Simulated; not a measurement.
# Re3RuAu: what a guessed cell relaxes into, part 2 of 3

Aim: relax a trial structure of Re3RuAu and see where it ends.

DFT PBE, scalar-relativistic, plane waves, PAW. The steps go on from the part before.

### 3 Rough relaxation on the coarse mesh

The input, input.yaml:

```yaml
crystal:
  lattice:
    - [0.0, 4.57885449, 4.57885449]
    - [4.57885449, 0.0, 4.57885449]
    - [4.57885449, 4.57885449, 0.0]
  atoms:
    - { symbol: Re, position: [0.765387, 0.234613, 0.234613] }
    - { symbol: Re, position: [0.234613, 0.234613, 0.765387] }
    - { symbol: Re, position: [0.234613, 0.765387, 0.765387] }
    - { symbol: Re, position: [0.234613, 0.765387, 0.234613] }
    - { symbol: Re, position: [0.765387, 0.234613, 0.765387] }
    - { symbol: Re, position: [0.765387, 0.765387, 0.234613] }
    - { symbol: Ru, position: [0.5, 0.5, 0.5] }
    - { symbol: Ru, position: [0.0, 0.0, 0.0] }
    - { symbol: Au, position: [0.75, 0.75, 0.75] }
    - { symbol: Au, position: [0.25, 0.25, 0.25] }
basis:
  ecutwfc: 420
kpoints:
  mp_grid: { grid: [4, 4, 4] }
hamiltonian:
  xc: pbe
scf:
  occupations: { method: gaussian, width: 0.1 }
  lower_state_search: "off"
output:
  forces: true
  stress: true
  eigenvalues: true
relax:
  adjacent_minimum: "off"
  f_tol: 0.04
  max_steps: 70
  cell: { stress_tol: 0.4 }
```

Started as:

```console
$ dft run input.yaml --threads 1 --pin off --max-ram 2560MiB --backend cpu --events-out ev --progress --plain --runs-dir out
```

Output:

```text
Warning: RAYON_NUM_THREADS=1 ignored (pool sized by the plan → 1); use --threads N
Engine: dft, x86_64-unknown-linux-gnu
Pseudopotentials: kind: paw
Pseudopotential: Re, paw, valence charge 15, recommended cutoff 420 eV (normal), Re.paw
Pseudopotential: Ru, paw, valence charge 16, recommended cutoff 420 eV (normal), Ru.paw
Pseudopotential: Au, paw, valence charge 19, recommended cutoff 420 eV (normal), Au.paw
Functional definition: PBE
  parameter kappa = 0.804
  parameter beta = 0.06672455060314922
  exchange = pbe_x(kappa = kappa, mu = beta*pi^2/3)
  correlation = pbe_c(beta = beta)
Crystal: 10 atoms, lattice volume = 192.000 Å³
Basis set: ecut = 420 eV, 3719 PW (Γ), exchange–correlation on 90×90×90 points (8 copies of the dense FFT grid, shifted against one another)
Bands: 96, of which v1, the nominal top of the filled ones, is band 80 counted from 1 (79 counted from 0)
Symmetry: 48 space group operations
Space group: Fm-3m (ITA 225), of the structure as read, at distance tolerance 5.8e-5 Å
k-points: 8 of 64
Non-local potential: Re, projectors of the file, l = 0: 3, l = 1: 2, l = 2: 2, l = 3: 1
Non-local potential: Ru, projectors of the file, l = 0: 3, l = 1: 2, l = 2: 2, l = 3: 1
Non-local potential: Au, projectors of the file, l = 0: 3, l = 1: 2, l = 2: 2, l = 3: 1
PAW form: soft (Blöchl's): semilocal exchange-correlation on the pseudo side does not see the compensation charge
PAW one-centre angular grid: Re, 590 points (default); XC on 64 Gauss nodes
PAW one-centre angular grid: Ru, 590 points (default); XC on 64 Gauss nodes
PAW one-centre angular grid: Au, 590 points (default); XC on 64 Gauss nodes
Initial density: superposition of atomic densities (neutral atoms: chi_scale 0, normalization atom), corrected by the library's trained network
Initial wavefunctions: pseudopotential atomic-orbital guess
Functional: x = pbe(κ = 0.804, μ = 0.2195149727645171), c = pbe(β = 0.06672455060314922)
SCF iter   1: F=—  HF=-103240.472269 eV  |F-HF|=—  |Δ(HF+E_count)|=         —  Δρ=1.24e-2  dr2=4.31e-1  ethr=1.77e-3  ⟨swp⟩=5.0  Hψ=2573  notcnv=0
preconditioner: auto → Kerker (q_TF=auto, 2.647 Å⁻¹)  [metal: Δε(μ)=0.029 eV  Ē_g=4.929 eV  σ=0.100 eV  W_gap=0.16  n_scr=58 (ndim 8)  ℏωp=24.0 eV  f_vac=0.000  D(μ)=14.01/eV (n_scr^D=168)]
SCF iter   2: F=—  HF=-103240.425472 eV  |F-HF|=—  |Δ(HF+E_count)|=   4.68e-2  Δρ=6.04e-3  dr2=1.04e-1  ethr=2.69e-4  ⟨swp⟩=1.0  Hψ=888  notcnv=0
SCF iter   3: F=—  HF=-103240.413742 eV  |F-HF|=—  |Δ(HF+E_count)|=   1.17e-2  Δρ=9.05e-4  dr2=2.07e-3  ethr=6.52e-5  ⟨swp⟩=2.0  Hψ=925  notcnv=0
SCF iter   4: F=—  HF=-103240.413500 eV  |F-HF|=—  |Δ(HF+E_count)|=   2.42e-4  Δρ=2.40e-4  dr2=2.34e-4  ethr=1.29e-6  ⟨swp⟩=2.0  Hψ=1302  notcnv=0
SCF iter   5: F=—  HF=-103240.413456 eV  |F-HF|=—  |Δ(HF+E_count)|=   4.42e-5  Δρ=7.16e-5  dr2=1.42e-5  ethr=1.46e-7  ⟨swp⟩=2.0  Hψ=1062  notcnv=0
SCF iter   6: F=—  HF=-103240.413785 eV  |F-HF|=—  |Δ(HF+E_count)|=   3.29e-4  Δρ=2.19e-5  dr2=1.50e-6  ethr=8.87e-9  ⟨swp⟩=2.0  Hψ=1257  notcnv=0
SCF iter   7: F=-103240.413785 eV  HF=-103240.413785 eV  |F-HF|=2.27e-8  |Δ(HF+E_count)|=   8.30e-8  Δρ=6.10e-6  dr2=9.05e-8  ethr=6.25e-11  ⟨swp⟩=7.0  Hψ=3348  notcnv=0
SCF 1 converged in 7 iterations: F = -103240.413785 eV  dr2 = 9.05e-8
relax step   1: F+E_penalty+E_count = -103240.41378504 eV  Δ(F+E_penalty+E_count) = +0.000e0 eV  max|allowed force component| = 5.398e0 eV/Å  Δτ_max = 0.0000 Å  P = +12.204 GPa  Ω = 192.000 Å³  (7 SCF iters, dr2 threshold 1.00e-7 eV, accepted)
Crystal: 10 atoms, lattice volume = 201.919 Å³
Basis set: ecut = 420 eV, 3839 PW (Γ), exchange–correlation on 90×90×90 points (8 copies of the dense FFT grid, shifted against one another)
Initial density: handed on by an earlier stage of this run
Initial wavefunctions: those handed on with the density
SCF iter   1: F=—  HF=-103243.270380 eV  |F-HF|=—  |Δ(HF+E_count)|=         —  Δρ=3.46e-2  dr2=7.39e0  ethr=3.10e-3  ⟨swp⟩=4.5  Hψ=2229  notcnv=0
preconditioner: auto → Kerker (q_TF=auto, 2.625 Å⁻¹)  [metal: Δε(μ)=0.004 eV  Ē_g=4.605 eV  σ=0.100 eV  W_gap=0.02  n_scr=58 (ndim 8)  ℏωp=23.4 eV  f_vac=0.000  D(μ)=29.96/eV (n_scr^D=458)]
SCF iter   2: F=—  HF=-103242.828934 eV  |F-HF|=—  |Δ(HF+E_count)|=   4.41e-1  Δρ=1.88e-2  dr2=2.69e0  ethr=3.10e-3  ⟨swp⟩=1.4  Hψ=893  notcnv=0  defer=11
SCF iter   3: F=—  HF=-103242.535018 eV  |F-HF|=—  |Δ(HF+E_count)|=   2.94e-1  Δρ=3.28e-3  dr2=9.05e-2  ethr=1.68e-3  ⟨swp⟩=2.1  Hψ=1084  notcnv=0  defer=18
SCF iter   4: F=—  HF=-103242.520934 eV  |F-HF|=—  |Δ(HF+E_count)|=   1.41e-2  Δρ=9.51e-4  dr2=2.14e-3  ethr=5.66e-5  ⟨swp⟩=2.0  Hψ=1005  notcnv=0  defer=37
SCF iter   5: F=—  HF=-103242.520748 eV  |F-HF|=—  |Δ(HF+E_count)|=   1.86e-4  Δρ=2.90e-4  dr2=1.90e-4  ethr=1.34e-6  ⟨swp⟩=2.0  Hψ=1311  notcnv=0  defer=38
SCF iter   6: F=—  HF=-103242.521054 eV  |F-HF|=—  |Δ(HF+E_count)|=   3.06e-4  Δρ=6.56e-5  dr2=1.23e-5  ethr=1.19e-7  ⟨swp⟩=2.0  Hψ=1147  notcnv=0  defer=38
SCF iter   7: F=-103242.521053 eV  HF=-103242.521053 eV  |F-HF|=1.05e-7  |Δ(HF+E_count)|=   6.34e-7  Δρ=1.78e-5  dr2=5.64e-7  ethr=6.25e-10  ⟨swp⟩=9.4  Hψ=3227  notcnv=0
SCF 2 converged in 7 iterations: F = -103242.521053 eV  dr2 = 5.64e-7
relax step   2: F+E_penalty+E_count = -103242.52105290 eV  Δ(F+E_penalty+E_count) = -2.107e0 eV  max|allowed force component| = 9.298e-1 eV/Å  Δτ_max = 0.1739 Å  P = -2.929 GPa  Ω = 201.919 Å³  energy of the carried Pulay correction = -5.802e-3 eV  (7 SCF iters, dr2 threshold 1.00e-6 eV, accepted)
Crystal: 10 atoms, lattice volume = 199.640 Å³
iter 1 solved again at ethr=7.84e-5 eV; its pass at ethr=3.10e-3 eV (dr2=1.26e-1 eV) is discarded
SCF iter   1: F=—  HF=-103242.659627 eV  |F-HF|=—  |Δ(HF+E_count)|=         —  Δρ=4.73e-3  dr2=1.26e-1  ethr=7.84e-5  ⟨swp⟩=1.0  Hψ=2992  notcnv=0
preconditioner: auto → Kerker (q_TF=auto, 2.629 Å⁻¹)  [metal: Δε(μ)=0.002 eV  Ē_g=4.556 eV  σ=0.100 eV  W_gap=0.01  n_scr=58 (ndim 8)  ℏωp=23.5 eV  f_vac=0.000  D(μ)=21.52/eV (n_scr^D=282)]
SCF iter   2: F=—  HF=-103242.650336 eV  |F-HF|=—  |Δ(HF+E_count)|=   9.29e-3  Δρ=2.57e-3  dr2=4.61e-2  ethr=7.84e-5  ⟨swp⟩=1.0  Hψ=768  notcnv=0
SCF iter   3: F=—  HF=-103242.644435 eV  |F-HF|=—  |Δ(HF+E_count)|=   5.90e-3  Δρ=4.00e-4  dr2=1.37e-3  ethr=2.88e-5  ⟨swp⟩=2.0  Hψ=987  notcnv=0
SCF iter   4: F=—  HF=-103242.644270 eV  |F-HF|=—  |Δ(HF+E_count)|=   1.65e-4  Δρ=1.20e-4  dr2=2.72e-5  ethr=8.57e-7  ⟨swp⟩=2.0  Hψ=1079  notcnv=0
SCF iter   5: F=—  HF=-103242.644551 eV  |F-HF|=—  |Δ(HF+E_count)|=   2.81e-4  Δρ=3.14e-5  dr2=2.74e-6  ethr=1.70e-8  ⟨swp⟩=2.2  Hψ=1318  notcnv=0
SCF iter   6: F=-103242.644551 eV  HF=-103242.644551 eV  |F-HF|=2.51e-8  |Δ(HF+E_count)|=   2.93e-7  Δρ=6.90e-6  dr2=1.13e-7  ethr=6.25e-10  ⟨swp⟩=5.4  Hψ=2748  notcnv=0
SCF 3 converged in 6 iterations: F = -103242.644551 eV  dr2 = 1.13e-7
relax step   3: F+E_penalty+E_count = -103242.64455090 eV  Δ(F+E_penalty+E_count) = -1.235e-1 eV  max|allowed force component| = 2.332e-1 eV/Å  Δτ_max = 0.0252 Å  P = -1.416 GPa  Ω = 199.640 Å³  energy of the carried Pulay correction = -4.495e-3 eV  (6 SCF iters, dr2 threshold 1.00e-6 eV, accepted)
Crystal: 10 atoms, lattice volume = 197.910 Å³
iter 1 solved again at ethr=1.50e-5 eV; its pass at ethr=3.10e-3 eV (dr2=2.40e-2 eV) is discarded
SCF iter   1: F=—  HF=-103242.661828 eV  |F-HF|=—  |Δ(HF+E_count)|=         —  Δρ=2.16e-3  dr2=2.46e-2  ethr=1.50e-5  ⟨swp⟩=2.0  Hψ=2537  notcnv=0
preconditioner: auto → Kerker (q_TF=auto, 2.633 Å⁻¹)  [metal: Δε(μ)=0.014 eV  Ē_g=4.609 eV  σ=0.100 eV  W_gap=0.08  n_scr=58 (ndim 8)  ℏωp=23.6 eV  f_vac=0.000  D(μ)=21.37/eV (n_scr^D=282)]
SCF iter   2: F=—  HF=-103242.659588 eV  |F-HF|=—  |Δ(HF+E_count)|=   2.24e-3  Δρ=1.08e-3  dr2=7.95e-3  ethr=1.50e-5  ⟨swp⟩=1.0  Hψ=768  notcnv=0
SCF iter   3: F=—  HF=-103242.658464 eV  |F-HF|=—  |Δ(HF+E_count)|=   1.12e-3  Δρ=2.20e-4  dr2=3.72e-4  ethr=4.97e-6  ⟨swp⟩=2.0  Hψ=883  notcnv=0
SCF iter   4: F=—  HF=-103242.658732 eV  |F-HF|=—  |Δ(HF+E_count)|=   2.68e-4  Δρ=5.21e-5  dr2=4.86e-6  ethr=2.33e-7  ⟨swp⟩=2.0  Hψ=1074  notcnv=0
iter 5 did not close the SCF: its close was put off for the readings that it lacked (scf_convergence_deferred on its scf_iter line)
SCF iter   5: F=-103242.658732 eV  HF=-103242.658732 eV  |F-HF|=4.46e-7  |Δ(HF+E_count)|=   2.83e-7  Δρ=1.40e-5  dr2=7.23e-7  ethr=3.04e-9  ⟨swp⟩=2.1  Hψ=1372  notcnv=0
SCF iter   6: F=-103242.658732 eV  HF=-103242.658732 eV  |F-HF|=4.95e-9  |Δ(HF+E_count)|=   5.33e-8  Δρ=2.94e-6  dr2=2.24e-8  ethr=4.52e-10  ⟨swp⟩=2.5  Hψ=2459  notcnv=0
SCF 4 converged in 6 iterations: F = -103242.658732 eV  dr2 = 2.24e-8
relax step   4: F+E_penalty+E_count = -103242.65873212 eV  Δ(F+E_penalty+E_count) = -1.418e-2 eV  max|allowed force component| = 3.463e-3 eV/Å  Δτ_max = 0.0079 Å  P = +0.023 GPa  Ω = 197.910 Å³  energy of the carried Pulay correction = -3.493e-3 eV  (6 SCF iters, dr2 threshold 1.00e-6 eV, accepted)
Initial wavefunctions: pseudopotential atomic-orbital guess (no wavefunctions were taken with the density)
iter 1 solved again at ethr=2.16e-7 eV; its pass at ethr=3.10e-3 eV (dr2=3.46e-4 eV) is discarded
SCF iter   1: F=—  HF=-103242.661715 eV  |F-HF|=—  |Δ(HF+E_count)|=         —  Δρ=1.60e-4  dr2=3.33e-6  ethr=2.16e-7  ⟨swp⟩=3.0  Hψ=4577  notcnv=0
preconditioner: auto → Kerker (q_TF=auto, 2.633 Å⁻¹)  [metal: Δε(μ)=0.003 eV  Ē_g=4.623 eV  σ=0.100 eV  W_gap=0.02  n_scr=58 (ndim 8)  ℏωp=23.6 eV  f_vac=0.000  D(μ)=22.14/eV (n_scr^D=306)]
SCF iter   2: F=—  HF=-103242.662167 eV  |F-HF|=—  |Δ(HF+E_count)|=   4.51e-4  Δρ=8.20e-5  dr2=8.56e-7  ethr=2.08e-9  ⟨swp⟩=2.0  Hψ=1171  notcnv=0
iter 3 did not close the SCF: its close was put off for the readings that it lacked (scf_convergence_deferred on its scf_iter line)
SCF iter   3: F=-103242.662206 eV  HF=-103242.662206 eV  |F-HF|=3.81e-8  |Δ(HF+E_count)|=   3.90e-5  Δρ=3.63e-6  dr2=5.73e-9  ethr=5.35e-10  ⟨swp⟩=2.9  Hψ=1425  notcnv=0
iter 4 did not close the SCF: its close was put off for the readings that it lacked (scf_convergence_deferred on its scf_iter line)
SCF iter   4: F=-103242.662206 eV  HF=-103242.662206 eV  |F-HF|=1.31e-10  |Δ(HF+E_count)|=   3.95e-8  Δρ=7.63e-7  dr2=8.43e-10  ethr=3.58e-12  ⟨swp⟩=2.0  Hψ=1245  notcnv=0
iter 5 did not close the SCF: its close was put off for the readings that it lacked (scf_convergence_deferred on its scf_iter line)
SCF iter   5: F=-103242.662206 eV  HF=-103242.662206 eV  |F-HF|=0.00e0  |Δ(HF+E_count)|=  5.82e-11  Δρ=1.71e-7  dr2=8.21e-11  ethr=1.00e-12  ⟨swp⟩=1.0  Hψ=768  notcnv=0
SCF iter   6: F=-103242.662206 eV  HF=-103242.662206 eV  |F-HF|=1.46e-11  |Δ(HF+E_count)|=  4.37e-11  Δρ=4.84e-8  dr2=7.29e-12  ethr=1.00e-12  ⟨swp⟩=2.0  Hψ=1856  notcnv=0
SCF 5 converged in 6 iterations: F = -103242.662206 eV  dr2 = 7.29e-12
relax step   5: F+E_penalty+E_count = -103242.66220581 eV  Δ(F+E_penalty+E_count) = -3.474e-3 eV  max|allowed force component| = 3.445e-3 eV/Å  Δτ_max = 0.0000 Å  P = +0.017 GPa  Ω = 197.910 Å³  stress off target by 1.67e-2 GPa  SCF on the basis re-selected at this cell (its energy is not comparable with the rows above)  (6 SCF iters)
basis re-selected at this cell: Δ(F+E_penalty+E_count) = -3.474e-3 eV, ΔP = -0.007 GPa vs the last step (what re-selecting the basis moved, of the pressure what is left beyond the Pulay correction that the steps carried, after the strain that the cell walked since its last selection, with what the two solves' SCF thresholds leave and, on support functions, any second-order correction that the steps lacked; it is no measure of the basis error at this ecutwfc). This SCF's stress stands 1.67e-2 GPa from its target on what of the cell is left free (relax.cell.stress_tol is 4.00e-1 GPa) and its largest allowed force component is 3.45e-3 eV/Å (relax.f_tol is 4.00e-2 eV/Å): within both
SCF converged after 6 iterations
Free energy (F): -103242.662206 eV
Harris-Foulkes:  -103242.662206 eV  (|F-HF|=1.46e-11)
Internal energy: -103242.551508 eV  (E = F + TS)
E sigma→0 (E₀):  -103242.606857 eV
Entropy (-TS):   -0.110698 eV (-11.070 meV/atom)
Fermi energy:    16.823813 eV
--- Per-component energies (eV) ---
  E_band       = -1998.720965
  E_kinetic    = 5454.088804
  E_local      = -15065.037892  (includes V_loc(G=0)·N_el)
  E_nonlocal   = 1151.817087
  E_hartree    = 5656.566997
  E_xc         = -3235.702381
  E_vxc        = -2820.635377  (∫ρ·V_xc dr)
  E_paw        = -78294.683640  (= ΣΔE_a)
  E_vpaw       = -2032.089344  (= ΣTr[D̂ρ^β])
  E_aug_tail   = 0.001886  (compensation charges beyond the density's cutoff)
  E_ewald      = -18909.602369
  E_smearing   = -0.110698  (= −TS)
  E_closure    = -0.000000  (closes the sum)
  Σ components = -103242.662206   (vs F -103242.662206, Δ=0.00e0)
--- Forces (eV/Å), atoms counted from 1 ---
  atom   1  Re     0.00344509    -0.00000000    -0.00000000
  atom   2  Re     0.00000000     0.00000000     0.00344509
  atom   3  Re    -0.00344509     0.00000000     0.00000000
  atom   4  Re     0.00000000     0.00344509     0.00000000
  atom   5  Re    -0.00000000    -0.00344509    -0.00000000
  atom   6  Re    -0.00000000    -0.00000000    -0.00344509
  atom   7  Ru     0.00000000    -0.00000000    -0.00000000
  atom   8  Ru    -0.00000000    -0.00000000     0.00000000
  atom   9  Au     0.00000000     0.00000000     0.00000000
  atom  10  Au    -0.00000000     0.00000000    -0.00000000
  max |Σ_I F_I| component: 1.78e-18 eV/Å
--- Stress (GPa, compression-positive) ---
        0.016670       0.000000       0.000000
        0.000000       0.016670       0.000000
        0.000000       0.000000       0.016670
  P = ⅓ Tr σ = 0.0167 GPa (0.167 kbar)
--- Band table (eV; the first three rows and the last of 8) ---
  k-point 0: bands = ["-88.4419", "-88.4419", "-63.6094", "-63.5946", "-63.5946", "-63.5946", "-63.5905", "-63.5905", "-57.0515", "-57.0337", "-39.8544", "-39.8544", "-39.8544", "-39.8543", "-39.8543", "-39.8543", "-27.8465", "-27.8465", "-27.8465", "-27.2175", "-27.2175", "-27.2175", "-25.8006", "-25.7090", "-25.7090", "-25.4298", "-25.4298", "-25.4298", "-25.3673", "-25.3673", "-25.3673", "-25.3617", "-25.3617", "-25.3617", "-25.3156", "-25.3156", "-25.3156", "-24.9949", "-24.9949", "-24.9949", "8.7479", "10.0493", "10.0493", "10.2763", "10.2763", "10.2763", "11.6065", "11.6065", "11.6065", "12.0603", "12.1178", "12.1821", "12.1821", "12.8067", "12.8067", "12.8067", "12.9831", "12.9831", "12.9831", "13.2096", "13.2096", "13.8208", "13.8208", "13.8759", "13.8759", "13.8759", "14.9265", "14.9265", "14.9265", "15.3779", "15.3779", "15.6843", "16.2502", "16.2502", "16.2502", "16.9698", "16.9698", "16.9698", "17.2220", "17.2220", "17.5116", "17.5116", "17.5116", "17.5121", "17.5121", "17.5121", "17.7420", "17.7420", "17.7420", "17.8860", "17.8860", "17.8860", "18.0384", "18.9625", "18.9625", "18.9625"]
  k-point 1: bands = ["-88.4419", "-88.4419", "-63.6073", "-63.5968", "-63.5940", "-63.5940", "-63.5911", "-63.5911", "-57.0489", "-57.0363", "-39.8544", "-39.8544", "-39.8544", "-39.8544", "-39.8544", "-39.8543", "-27.7772", "-27.7748", "-27.7748", "-27.3461", "-27.3410", "-27.3410", "-25.6492", "-25.5757", "-25.5757", "-25.4194", "-25.4194", "-25.4182", "-25.3783", "-25.3737", "-25.3737", "-25.3594", "-25.3594", "-25.3550", "-25.3224", "-25.3213", "-25.3213", "-25.0888", "-25.0776", "-25.0776", "9.1896", "10.3393", "10.3393", "10.5211", "10.5211", "10.5229", "11.3058", "11.6373", "11.6373", "11.8493", "12.2855", "12.3450", "12.3450", "12.3928", "12.3928", "12.7066", "12.7066", "12.9112", "13.0390", "13.0390", "13.1341", "13.1835", "13.1835", "13.4574", "14.3421", "14.3421", "14.6029", "15.0342", "15.0342", "15.1682", "15.1682", "15.2426", "15.7392", "15.9665", "16.0210", "16.0210", "16.6942", "16.6942", "16.9439", "16.9439", "17.1096", "17.1096", "17.2931", "17.6569", "17.6618", "17.6618", "17.7726", "17.9022", "17.9359", "18.5022", "18.5022", "18.5491", "18.5491", "18.6878", "18.7023", "18.7023"]
  k-point 2: bands = ["-88.4419", "-88.4419", "-63.6020", "-63.6020", "-63.5926", "-63.5926", "-63.5926", "-63.5926", "-57.0432", "-57.0420", "-39.8544", "-39.8544", "-39.8544", "-39.8544", "-39.8544", "-39.8544", "-27.5884", "-27.5867", "-27.5818", "-27.5818", "-27.5801", "-27.5801", "-25.4139", "-25.4138", "-25.3993", "-25.3993", "-25.3992", "-25.3992", "-25.3548", "-25.3548", "-25.3547", "-25.3547", "-25.3387", "-25.3387", "-25.3281", "-25.3278", "-25.2868", "-25.2868", "-25.2866", "-25.2866", "10.3479", "10.3482", "11.0490", "11.0490", "11.0506", "11.0506", "11.1019", "11.1036", "11.2920", "11.2920", "11.2939", "11.2939", "12.6073", "12.6073", "12.6074", "12.6074", "12.8589", "12.8591", "12.9991", "12.9992", "13.0835", "13.0835", "13.0836", "13.0836", "14.5024", "14.5024", "14.5056", "14.5056", "14.5059", "14.5059", "15.2772", "15.2772", "15.2774", "15.2774", "16.1246", "16.1254", "16.6264", "16.6269", "16.8173", "16.8173", "16.8174", "16.8174", "17.8048", "17.8048", "17.8053", "17.8053", "17.8498", "17.8499", "18.3112", "18.3112", "18.3171", "18.3171", "18.3177", "18.3177", "19.5261", "19.5261"]
  k-point 7: bands = ["-88.4419", "-88.4419", "-63.6008", "-63.6008", "-63.5946", "-63.5946", "-63.5918", "-63.5918", "-57.0432", "-57.0419", "-39.8544", "-39.8544", "-39.8544", "-39.8544", "-39.8543", "-39.8543", "-27.8356", "-27.8356", "-27.5840", "-27.5823", "-27.2329", "-27.2329", "-25.7407", "-25.7407", "-25.4099", "-25.4099", "-25.3809", "-25.3809", "-25.3723", "-25.3722", "-25.3684", "-25.3684", "-25.3589", "-25.3589", "-25.3285", "-25.3285", "-25.2997", "-25.2995", "-25.0005", "-25.0005", "10.0483", "10.0488", "10.8300", "10.8300", "11.0387", "11.0399", "11.3274", "11.3294", "11.4854", "11.4854", "11.7913", "11.7913", "12.5548", "12.5548", "12.8356", "12.8356", "12.9792", "12.9793", "12.9816", "12.9816", "13.0588", "13.0590", "13.3363", "13.3363", "14.4184", "14.4185", "14.7354", "14.7354", "14.8491", "14.8494", "15.1287", "15.1287", "15.2196", "15.2198", "15.2618", "15.2618", "16.0385", "16.0385", "16.6307", "16.6315", "16.8223", "16.8223", "16.8531", "16.8532", "16.9187", "16.9187", "17.6406", "17.6406", "18.2402", "18.2403", "18.5300", "18.5303", "18.6426", "18.6426", "19.2937", "19.2937"]
--- Relaxed structure (4 steps of the walk, 4 accepted, 1 SCFs on fresh bases) ---
  F+E_penalty+E_count = -103242.66220581 eV   max|allowed force component| = 3.445e-3 eV/Å   (the final SCF, on the basis selected at the relaxed cell)
  cell:  # Å, volume = 197.9100 Å³
    - [-1.2865813197225977e-33, 4.625363741476231, 4.625363741476231]
    - [4.625363741476231, 1.706949512436484e-33, 4.625363741476231]
    - [4.625363741476231, 4.625363741476231, 1.9999335229115194e-33]
  atoms:
    - { symbol: Re, position: [0.7500120236400405, 0.2499879763599595, 0.2499879763599595] }
    - { symbol: Re, position: [0.24998797635995954, 0.24998797635995954, 0.7500120236400405] }
    - { symbol: Re, position: [0.2499879763599595, 0.7500120236400405, 0.7500120236400405] }
    - { symbol: Re, position: [0.2499879763599595, 0.7500120236400405, 0.2499879763599595] }
    - { symbol: Re, position: [0.7500120236400406, 0.2499879763599594, 0.7500120236400405] }
    - { symbol: Re, position: [0.7500120236400406, 0.7500120236400406, 0.2499879763599594] }
    - { symbol: Ru, position: [0.5, 0.5, 0.5] }
    - { symbol: Ru, position: [-7.198251465632192e-19, 5.682830104446477e-19, 9.47138350741085e-19] }
    - { symbol: Au, position: [0.7499999999999999, 0.7499999999999999, 0.7499999999999999] }
    - { symbol: Au, position: [0.25, 0.25, 0.25] }
```

It took 22 s on 1 thread of Intel Xeon 6975P-C (Granite Rapids), shared host; peak memory 0.67 GiB.

The steps of the relaxation:

| step | E - E(step 1) (eV/cell) | largest force component (eV/Å) | pressure (GPa) | volume (Å³) |
| --- | --- | --- | --- | --- |
| 1 | 0.0000 | 5.3978 | 12.20 | 192.00 |
| 2 | -2.1073 | 0.9298 | -2.93 | 201.92 |
| 3 | -2.2308 | 0.2332 | -1.42 | 199.64 |
| 4 | -2.2449 | 0.0035 | 0.02 | 197.91 |
| 5 | -2.2484 | 0.0034 | 0.02 | 197.91 |

Step 1 is the start. Step 5 repeats the geometry before it on a plane-wave basis chosen anew for that cell, so its energy need not be comparable with the rows above.

Lengths and angles in the start's conventional setting:

|  | before | after | change |
| --- | --- | --- | --- |
| a (Å) | 9.158 | 9.251 | +1.0 % |
| b (Å) | 9.158 | 9.251 | +1.0 % |
| c (Å) | 9.158 | 9.251 | +1.0 % |
| volume (Å³/atom) | 19.20 | 19.79 | +3.1 % |
| shortest distance (Å) | 2.149 | 2.313 | +7.6 % |
| space group (0.01 Å) | Fm-3m | Pm-3m | changed |

(Continued in part 3 of 3.)
